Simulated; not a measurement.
**Si2Mo: exchanged sites**

Aim: for Si2Mo, find the cost of antisite disorder.

Program: an electronic-structure code. Level of theory: DFT PBE, scalar-relativistic, plane waves, PAW. These are calculated values, not measurements.

1 further run of the same task is left out (set aside as unsound or not needed). Runs told in other sessions of the task aren't counted.

### Step 1. The starting structure

It takes space group I4/mmm (No. 139, tetragonal). The conventional cell has a = 3.217 Å, b = 3.217 Å, c = 7.873 Å, α = 90.00°, β = 90.00°, γ = 90.00°. Around Si (site symmetry 4mm) lie 5 Si at 2.60 to 2.64 Å and 5 Mo at 2.62 to 2.64 Å. Around Mo (site symmetry 4/mmm) lie 10 Si at 2.62 to 2.64 Å.

As a file:

```
Si Mo
1.0
    -1.60842    1.60842    3.93651
     1.60842   -1.60842    3.93651
     1.60842    1.60842   -3.93651
Si Mo
2 1
Direct
  0.33510 0.33510 0.00000
  0.66490 0.66490 0.00000
  0.00000 0.00000 0.00000
```

It is the result of an earlier relaxation at this level (volume 13.58 Å³/atom; gap on the mesh: none (metal)).

Reference energy of this cell: -6229.1255 eV (3 atoms, 18×18×18 mesh, zero smearing).

### Step 2. Next cell: Mo and Si exchanged on 5 pairs of sites drawn at random in a supercell of the crystal

In a supercell of the relaxed crystal with 24 atoms, 5 Mo and as many Si trade places (62 % of the Mo sites); all atoms are shaken by 0.02 Å.

The cell holds 16 Si, 8 Mo: a = 6.434 Å, b = 6.434 Å, c = 7.873 Å, α = 90.00°, β = 90.00°, γ = 90.00°.

### Step 3. Relaxing on a coarse mesh

Cell and atoms move without symmetry, on a coarse mesh with loose thresholds.

Input file input.yaml:

```yaml
crystal:
  lattice:
    - [-6.4336947495, 0.0, 0.0]
    - [0.0, -6.4336947495, 0.0]
    - [0.0, 0.0, 7.873019934]
  atoms:
    - { symbol: Si, position: [0.7517528154, 0.755665009, 0.8352085664] }
    - { symbol: Si, position: [0.4982691377, 0.500373311, 0.3358146947] }
    - { symbol: Si, position: [0.2521276004, 0.7503603991, 0.8327667826] }
    - { symbol: Mo, position: [0.9997304352, 0.4986827273, 0.3359541046] }
    - { symbol: Mo, position: [0.7522756054, 0.246337986, 0.8323281099] }
    - { symbol: Si, position: [0.4980676787, 0.000710754, 0.3367990956] }
    - { symbol: Si, position: [0.2499953275, 0.2454324454, 0.828442798] }
    - { symbol: Si, position: [0.0009660316, 0.0027668861, 0.3354661166] }
    - { symbol: Si, position: [0.7488344033, 0.7476684363, 0.1660676303] }
    - { symbol: Si, position: [0.5041507464, 0.5033071887, 0.6664041264] }
    - { symbol: Mo, position: [0.2470990672, 0.7484014479, 0.1642400556] }
    - { symbol: Si, position: [0.0021444142, 0.5007335806, 0.6676205692] }
    - { symbol: Si, position: [0.7538362067, 0.2520740214, 0.1652839874] }
    - { symbol: Si, position: [0.5080964803, 0.0015708985, 0.6635673869] }
    - { symbol: Mo, position: [0.2534155919, 0.2511948724, 0.1684842159] }
    - { symbol: Mo, position: [0.9996606317, 0.9969650073, 0.6649181589] }
    - { symbol: Si, position: [0.5008463784, 0.5013007422, 0.9991027808] }
    - { symbol: Mo, position: [0.2528988236, 0.2474081963, 0.4984814459] }
    - { symbol: Si, position: [0.0031230642, 0.4977332363, 0.9929353107] }
    - { symbol: Si, position: [0.7530280423, 0.2488632314, 0.5051573432] }
    - { symbol: Si, position: [0.4995745379, 0.0014918253, 0.9986543141] }
    - { symbol: Mo, position: [0.2424336358, 0.7499805729, 0.5037583947] }
    - { symbol: Mo, position: [0.9960337872, 0.0005895482, 0.9954686132] }
    - { symbol: Si, position: [0.7493282178, 0.7499772159, 0.5041713614] }
  symmetry: { detect: false }
basis:
  ecutwfc: 420
kpoints:
  mp_grid: { grid: [2, 2, 2], shift: [0.5, 0.5, 0.5] }
hamiltonian:
  xc: pbe
scf:
  occupations: { method: gaussian, width: 0.1 }
  lower_state_search: "off"
output:
  forces: true
  stress: true
  eigenvalues: true
relax:
  adjacent_minimum: "off"
  f_tol: 0.04
  max_steps: 50
  cell: { stress_tol: 0.3 }
```

Started as:

```
> dft run input.yaml --threads 4 --pin off --max-ram 9216MiB --backend cpu --events-out ev --progress --plain --runs-dir out
```

Output, shortened:

```text
Warning: RAYON_NUM_THREADS=4 ignored (pool sized by the plan → 4); use --threads N
[...]
Pseudopotentials: kind: paw
Pseudopotential: Si, paw, valence charge 4, recommended cutoff 420 eV (normal), Si.paw
Pseudopotential: Mo, paw, valence charge 14, recommended cutoff 420 eV (normal), Mo.paw
Functional definition: PBE
[...]
Crystal: 24 atoms, lattice volume = 325.883 Å³
Basis set: ecut = 420 eV, 6335 PW (Γ), exchange–correlation on 90×90×108 points (8 copies of the dense FFT grid, shifted against one another)
Bands: 112, of which v1, the nominal top of the filled ones, is band 88 counted from 1 (87 counted from 0)
Symmetry: 1 space group operations
k-points: 4 of 8 (time reversal used)
[...]
relax step  15: F+E_penalty+E_count = -49823.19636131 eV  Δ(F+E_penalty+E_count) = +1.247e-3 eV  max|allowed force component| = 4.930e-2 eV/Å  Δτ_max = 0.0285 Å  P = +0.020 GPa  Ω = 349.705 Å³  energy of the carried Pulay correction = -5.882e-3 eV  (6 SCF iters, dr2 threshold 2.03e-7 eV, [...]
relax step  16: F+E_penalty+E_count = -49823.19832270 eV  Δ(F+E_penalty+E_count) = -7.147e-4 eV  max|allowed force component| = 2.007e-2 eV/Å  Δτ_max = 0.0078 Å  P = -0.013 GPa  Ω = 349.693 Å³  energy of the carried Pulay correction = -5.879e-3 eV  (6 SCF iters, accepted)
[...]
SCF iter   3: F=—  HF=-49823.209002 eV  |F-HF|=—  |Δ(HF+E_count)|=   3.40e-5  Δρ=3.50e-6  dr2=1.32e-8  ethr=1.20e-9  ⟨swp⟩=2.0  Hψ=760  notcnv=0
[...]
```

### Step 4. More of the same log: Mo and Si exchanged on 5 pairs of sites drawn at random in a supercell of the crystal

The log, continued:

```text
SCF iter   4: F=-49823.209003 eV  HF=-49823.209003 eV  |F-HF|=4.66e-10  |Δ(HF+E_count)|=   2.36e-8  Δρ=7.77e-7  dr2=7.90e-10  ethr=7.50e-12  ⟨swp⟩=2.2  Hψ=663  notcnv=0
iter 5 did not close the SCF: its close was put off for the readings that it lacked (scf_convergence_deferred on its scf_iter line)
SCF iter   5: F=-49823.209003 eV  HF=-49823.209003 eV  |F-HF|=0.00e0  |Δ(HF+E_count)|=  5.82e-10  Δρ=8.00e-8  dr2=2.01e-11  ethr=1.00e-12  ⟨swp⟩=1.0  Hψ=448  notcnv=0
SCF iter   6: F=-49823.209003 eV  HF=-49823.209003 eV  |F-HF|=0.00e0  |Δ(HF+E_count)|=    0.00e0  Δρ=1.74e-8  dr2=1.34e-12  ethr=1.00e-12  ⟨swp⟩=2.8  Hψ=1131  notcnv=0
SCF 17 converged in 6 iterations: F = -49823.209003 eV  dr2 = 1.34e-12
relax step  17: F+E_penalty+E_count = -49823.20900252 eV  Δ(F+E_penalty+E_count) = -1.068e-2 eV  max|allowed force component| = 2.033e-2 eV/Å  Δτ_max = 0.0000 Å  P = +0.019 GPa  Ω = 349.693 Å³  stress off target by 6.64e-2 GPa  SCF on the basis re-selected at this cell (its energy is not comparable with the rows above)  (6 SCF iters)
basis re-selected at this cell: Δ(F+E_penalty+E_count) = -1.068e-2 eV, ΔP = +0.032 GPa vs the last step (what re-selecting the basis moved, of the pressure what is left beyond the Pulay correction that the steps carried, after the strain that the cell walked since its last selection, with what the two solves' SCF thresholds leave and, on support functions, any second-order correction that the steps lacked; it is no measure of the basis error at this ecutwfc). The dense FFT grid was sized anew with the basis: this SCF ran on 45×45×60 points, the steps before it on 45×45×54, so part of this shift can come from that change (see relax.cell in the input reference). This SCF's stress stands 6.64e-2 GPa from its target on what of the cell is left free (relax.cell.stress_tol is 3.00e-1 GPa) and its largest allowed force component is 2.03e-2 eV/Å (relax.f_tol is 4.00e-2 eV/Å): within both
SCF converged after 6 iterations
Free energy (F): -49823.209003 eV
Harris-Foulkes:  -49823.209003 eV  (|F-HF|=0.00e0)
Internal energy: -49823.166234 eV  (E = F + TS)
E sigma→0 (E₀):  -49823.187618 eV
Entropy (-TS):   -0.042768 eV (-1.782 meV/atom)
Fermi energy:    14.389850 eV
--- Per-component energies (eV) ---
  E_band       = -607.661018
  E_kinetic    = 4221.676631
  E_local      = -10362.600224  (includes V_loc(G=0)·N_el)
  E_nonlocal   = 1549.242922
  E_hartree    = 3892.970825
  E_xc         = -2373.837422
  E_vxc        = -2611.303701  (∫ρ·V_xc dr)
  E_paw        = -33813.065737  (= ΣΔE_a)
  E_vpaw       = -1190.618656  (= ΣTr[D̂ρ^β])
  E_aug_tail   = 0.000421  (compensation charges beyond the density's cutoff)
  E_ewald      = -12937.553650
  E_smearing   = -0.042768  (= −TS)
  E_closure    = 0.000000  (closes the sum)
  Σ components = -49823.209003   (vs F -49823.209003, Δ=0.00e0)
--- Forces (eV/Å), atoms counted from 1 ---
  atom   1  Si     0.00737129     0.00006731     0.00003409
  atom   2  Si    -0.00719986     0.00354105    -0.00018896
  atom   3  Si    -0.00019777    -0.00368378     0.00012088
  atom   4  Mo     0.02033046    -0.00746541     0.00019193
  atom   5  Mo    -0.01003625    -0.00480177    -0.00008474
  atom   6  Si     0.00099250     0.00014771    -0.00000360
  atom   7  Si    -0.00176003     0.00794973    -0.00041152
  atom   8  Si    -0.00137069     0.00616844    -0.00003131
  atom   9  Si    -0.00120544    -0.00131697     0.00118690
  atom  10  Si     0.00484604     0.00087466    -0.00073052
  atom  11  Mo    -0.01933136     0.00673673     0.00026055
  atom  12  Si     0.00050156    -0.00149214    -0.00330568
  atom  13  Si     0.00187262    -0.00218689     0.00384479
  atom  14  Si     0.00295826    -0.00500046     0.00382793
  atom  15  Mo     0.00023900     0.00285495    -0.00521888
  atom  16  Mo     0.00527341    -0.00126695     0.00497937
  atom  17  Si     0.00473164     0.00072496     0.00067612
  atom  18  Mo    -0.00033557     0.00125402     0.00492380
  atom  19  Si     0.00061822    -0.00145354     0.00348057
  atom  20  Si     0.00302244    -0.00155929    -0.00383107
  atom  21  Si     0.00325722    -0.00456269    -0.00400038
  atom  22  Mo    -0.01826294     0.00782320     0.00010529
  atom  23  Mo     0.00522168    -0.00226008    -0.00467401
  atom  24  Si    -0.00153564    -0.00109297    -0.00115154
  max |Σ_I F_I| component: 8.01e-7 eV/Å
--- Stress (GPa, compression-positive) ---
       -0.044463      -0.015825      -0.000776
       -0.015825       0.035935      -0.000421
       -0.000776      -0.000421       0.066395
  P = ⅓ Tr σ = 0.0193 GPa (0.193 kbar)
--- Band table (eV) ---
  k-point 0: bands = ["-46.2985", "-46.2862", "-46.2829", "-46.2731", "-46.2320", "-46.2220", "-46.2050", "-46.0636", "-20.6141", "-20.5820", "-20.5591", "-20.5454", "-20.5243", "-20.5132", "-20.4983", "-20.4796", "-20.4656", "-20.4519", "-20.4225", "-20.4015", "-20.3742", "-20.3633", "-20.3461", "-20.3405", "-20.3346", "-20.3177", "-20.2963", "-20.2881", "-20.2575", "-20.2191", "-20.2123", "-20.1531", "1.8947", "2.8440", "3.4338", "3.9358", "4.3016", "4.7529", "5.1848", "5.5678", "5.9489", "6.3765", "6.5076", "6.8554", "7.1956", "7.5755", "7.8771", "8.1165", "8.6028", "8.8591", "9.0977", "9.3608", "9.4433", "9.5929", "9.8857", "10.1177", "10.3048", "10.3496", "10.6347", "10.7921", "10.8403", "11.0332", "11.1659", "11.3490", "11.5596", "11.5950", "11.7317", "11.7978", "11.8585", "12.0136", "12.1038", "12.1518", "12.2544", "12.3728", "12.4562", "12.5930", "12.6849", "12.8985", "13.0505", "13.0966", "13.1970", "13.4093", "13.4955", "13.5500", "13.6132", "13.8149", "14.0954", "14.3319", "14.4455", "14.7171", "15.0796", "15.1325", "15.4259", "15.5436", "15.7469", "15.8941", "15.9739", "16.0864", "16.2483", "16.3233", "16.3956", "16.4958", "16.7414", "16.7879", "16.9436", "17.1245", "17.2910", "17.3800", "17.6258", "17.7461", "17.8459", "18.1081"]
  k-point 1: bands = ["-46.2985", "-46.2862", "-46.2829", "-46.2731", "-46.2320", "-46.2220", "-46.2050", "-46.0636", "-20.6141", "-20.5820", "-20.5591", "-20.5453", "-20.5243", "-20.5132", "-20.4983", "-20.4797", "-20.4655", "-20.4519", "-20.4225", "-20.4016", "-20.3742", "-20.3633", "-20.3462", "-20.3404", "-20.3346", "-20.3177", "-20.2963", "-20.2881", "-20.2575", "-20.2191", "-20.2123", "-20.1531", "1.8947", "2.8442", "3.4339", "3.9356", "4.3014", "4.7529", "5.1850", "5.5679", "5.9493", "6.3761", "6.5068", "6.8562", "7.1957", "7.5753", "7.8773", "8.1167", "8.6029", "8.8588", "9.0976", "9.3612", "9.4434", "9.5929", "9.8857", "10.1172", "10.3043", "10.3500", "10.6345", "10.7929", "10.8402", "11.0324", "11.1662", "11.3485", "11.5602", "11.5953", "11.7313", "11.7976", "11.8586", "12.0138", "12.1039", "12.1522", "12.2548", "12.3723", "12.4568", "12.5936", "12.6843", "12.8975", "13.0504", "13.0968", "13.1965", "13.4091", "13.4954", "13.5507", "13.6127", "13.8146", "14.0953", "14.3332", "14.4465", "14.7176", "15.0800", "15.1312", "15.4264", "15.5424", "15.7468", "15.8941", "15.9735", "16.0858", "16.2476", "16.3227", "16.3962", "16.4963", "16.7417", "16.7886", "16.9436", "17.1246", "17.2921", "17.3802", "17.6259", "17.7456", "17.8458", "18.1078"]
  k-point 2: bands = ["-46.2985", "-46.2863", "-46.2829", "-46.2731", "-46.2320", "-46.2220", "-46.2050", "-46.0636", "-20.6140", "-20.5817", "-20.5590", "-20.5459", "-20.5244", "-20.5133", "-20.4982", "-20.4796", "-20.4664", "-20.4517", "-20.4222", "-20.4008", "-20.3754", "-20.3621", "-20.3471", "-20.3401", "-20.3340", "-20.3175", "-20.2966", "-20.2883", "-20.2574", "-20.2193", "-20.2127", "-20.1529", "1.8825", "2.8357", "3.4074", "4.0498", "4.2940", "4.8264", "5.1320", "5.5075", "6.0032", "6.2759", "6.5009", "6.8932", "7.1487", "7.5581", "7.8330", "8.0664", "8.5691", "8.9062", "9.0589", "9.3984", "9.5474", "9.7370", "9.9274", "10.0003", "10.2276", "10.4567", "10.6012", "10.7433", "10.9297", "10.9893", "11.1735", "11.3327", "11.4373", "11.5698", "11.6589", "11.8252", "11.8896", "12.0076", "12.0963", "12.2386", "12.3099", "12.3878", "12.4950", "12.6097", "12.7931", "12.9552", "13.0173", "13.0757", "13.2219", "13.3819", "13.4187", "13.5393", "13.6286", "13.9296", "14.1201", "14.2151", "14.5898", "14.7417", "14.9774", "15.2694", "15.3506", "15.5890", "15.7336", "15.8544", "15.9380", "16.1227", "16.1840", "16.2405", "16.3570", "16.5943", "16.7725", "16.8539", "16.9512", "17.1079", "17.3221", "17.4139", "17.4722", "17.6343", "17.8096", "17.9286"]
  k-point 3: bands = ["-46.2985", "-46.2862", "-46.2829", "-46.2731", "-46.2320", "-46.2220", "-46.2050", "-46.0636", "-20.6140", "-20.5817", "-20.5590", "-20.5459", "-20.5243", "-20.5133", "-20.4982", "-20.4795", "-20.4665", "-20.4517", "-20.4222", "-20.4007", "-20.3753", "-20.3621", "-20.3470", "-20.3401", "-20.3339", "-20.3175", "-20.2966", "-20.2883", "-20.2574", "-20.2193", "-20.2127", "-20.1529", "1.8825", "2.8358", "3.4071", "4.0500", "4.2940", "4.8271", "5.1317", "5.5072", "6.0034", "6.2761", "6.5002", "6.8931", "7.1488", "7.5584", "7.8327", "8.0668", "8.5689", "8.9061", "9.0591", "9.3984", "9.5475", "9.7375", "9.9273", "10.0002", "10.2275", "10.4568", "10.6012", "10.7434", "10.9298", "10.9884", "11.1739", "11.3326", "11.4371", "11.5700", "11.6589", "11.8258", "11.8898", "12.0075", "12.0959", "12.2384", "12.3097", "12.3877", "12.4949", "12.6096", "12.7933", "12.9553", "13.0166", "13.0757", "13.2219", "13.3817", "13.4187", "13.5398", "13.6289", "13.9286", "14.1212", "14.2154", "14.5903", "14.7413", "14.9770", "15.2688", "15.3505", "15.5879", "15.7336", "15.8544", "15.9382", "16.1228", "16.1839", "16.2406", "16.3579", "16.5939", "16.7726", "16.8543", "16.9515", "17.1074", "17.3221", "17.4144", "17.4725", "17.6346", "17.8099", "17.9289"]
--- Relaxed structure (16 steps of the walk, 13 accepted, 1 SCFs on fresh bases) ---
  F+E_penalty+E_count = -49823.20900252 eV   max|allowed force component| = 2.033e-2 eV/Å   (the final SCF, on the basis selected at the relaxed cell)
  cell:  # Å, volume = 349.6935 Å³
    - [-6.321331936964883, 0.059617948682673276, -0.00011190380472396836]
    - [0.059617948682673276, -6.534002251751875, -0.00024501154934844564]
    - [0.00013693855857098528, 0.00029982473324996494, 8.46714588087603]
  atoms:
    - { symbol: Si, position: [0.772837861019992, 0.7271686011413818, 0.8332186112690906] }
    - { symbol: Si, position: [0.4822647784921289, 0.4735919779381123, 0.3332477883051164] }
    - { symbol: Si, position: [0.2702182533317435, 0.8008239295722742, 0.8332213155058535] }
    - { symbol: Mo, position: [0.9352096866685896, 0.5244803508679977, 0.33321049078622733] }
    - { symbol: Mo, position: [0.7951403607527864, 0.3443452669335535, 0.8331932573999341] }
    - { symbol: Si, position: [0.4860041098808163, -0.0016291490793925072, 0.33324815507022704] }
    - { symbol: Si, position: [0.1717035635546102, 0.2323995454684207, 0.8332997613458074] }
    - { symbol: Si, position: [0.08261530886095686, -0.05307491626277502, 0.33315568581733335] }
    - { symbol: Si, position: [0.7076614383335488, 0.7660319885351791, 0.18313137486069514] }
    - { symbol: Si, position: [0.467477943013883, 0.4569247536386057, 0.6905636866185767] }
    - { symbol: Mo, position: [0.30741781484509206, 0.7276156686052025, 0.13894124099567093] }
    - { symbol: Si, position: [-0.010748878235539544, 0.5506519674193143, 0.6312288262251032] }
    - { symbol: Si, position: [0.7713635480855843, 0.2564385011483381, 0.15305571829486275] }
    - { symbol: Si, position: [0.5381463940769855, 0.02428201862558222, 0.6868457544142985] }
    - { symbol: Mo, position: [0.28096840816837654, 0.2189252011685493, 0.15304494201806967] }
    - { symbol: Mo, position: [0.9485248832849339, 0.9749559397994579, 0.654261194792911] }
    - { symbol: Si, position: [0.4674720167606598, 0.45697443048037434, 0.9757664237471045] }
    - { symbol: Mo, position: [0.28069327760158896, 0.21888028805213203, 0.5133818583419113] }
    - { symbol: Si, position: [-0.01077384267716297, 0.550566467930739, 1.0352096181969805] }
    - { symbol: Si, position: [0.7716977366634082, 0.25645623976006193, 0.5133447421090075] }
    - { symbol: Si, position: [0.5381770556208085, 0.024153333878159176, 0.9795387253701793] }
    - { symbol: Mo, position: [0.3074368096945384, 0.7276486046629368, 0.5274757522901008] }
    - { symbol: Mo, position: [0.9484987999376375, -0.025074918923654866, 1.0121967973151407] }
    - { symbol: Si, position: [0.707681333064035, 0.7660534481394493, 0.4833142419097967] }
```

It took 86 s on 4 threads of Intel Xeon Platinum 8259CL at 2.50GHz (Skylake/Cascade Lake), shared host; peak memory 1.1 GiB.

Relaxation path:

| step | energy from step 1 (eV/cell) | largest force component (eV/Å) | pressure (GPa) | volume (Å³) |
| --- | --- | --- | --- | --- |
| 1 | 0.0000 | 2.8725 | 12.03 | 325.88 |
| 2 | -3.3213 | 2.3125 | -4.15 | 350.94 |
| 3 | -5.5604 | 1.7380 | -6.54 | 355.91 |
| 4 | -7.1656 | 1.3301 | -3.45 | 351.93 |
| 5 | -8.2147 | 0.6749 | -0.63 | 348.61 |
| 6 | -8.5206 | 0.8370 | 1.86 | 346.48 |
| 7 | -8.7298 | 0.3984 | -0.66 | 350.13 |
| 8 | -8.8135 | 0.1640 | -0.08 | 349.29 |
| 9x | -8.7435 | 0.3978 | 0.68 | 348.63 |
| 10 | -8.8562 | 0.0988 | -0.05 | 349.69 |
| 11x | -8.8527 | 0.2034 | 0.07 | 349.98 |
| 12 | -8.8663 | 0.0511 | 0.00 | 349.46 |
| 13 | -8.8685 | 0.0729 | 0.03 | 349.50 |
| 14 | -8.8702 | 0.0570 | 0.01 | 349.71 |
| 15x | -8.8690 | 0.0493 | 0.02 | 349.71 |
| 16 | -8.8710 | 0.0201 | -0.01 | 349.69 |
| 17 | -8.8816 | 0.0203 | 0.02 | 349.69 |

Step 1 is the start. Step 17 repeats the geometry before on a plane-wave basis chosen anew for that cell, so the energy can jump there without any move; the table keeps such jumps. 3 steps were tried and not accepted (9, 11, 15; marked x where the table lists them).

| input's cell | before | after | change |
| --- | --- | --- | --- |
| a (Å) | 6.434 | 6.322 | -1.7 % |
| b (Å) | 6.434 | 6.534 | +1.6 % |
| c (Å) | 7.873 | 8.467 | +7.5 % |
| γ (°) | 90.00 | 91.06 | +1.06° |
| volume (Å³/atom) | 13.58 | 14.57 | +7.3 % |

Largest move: Mo5, 0.69 Å, apart from the change of the cell.

(Continued in part 2 of 3.)
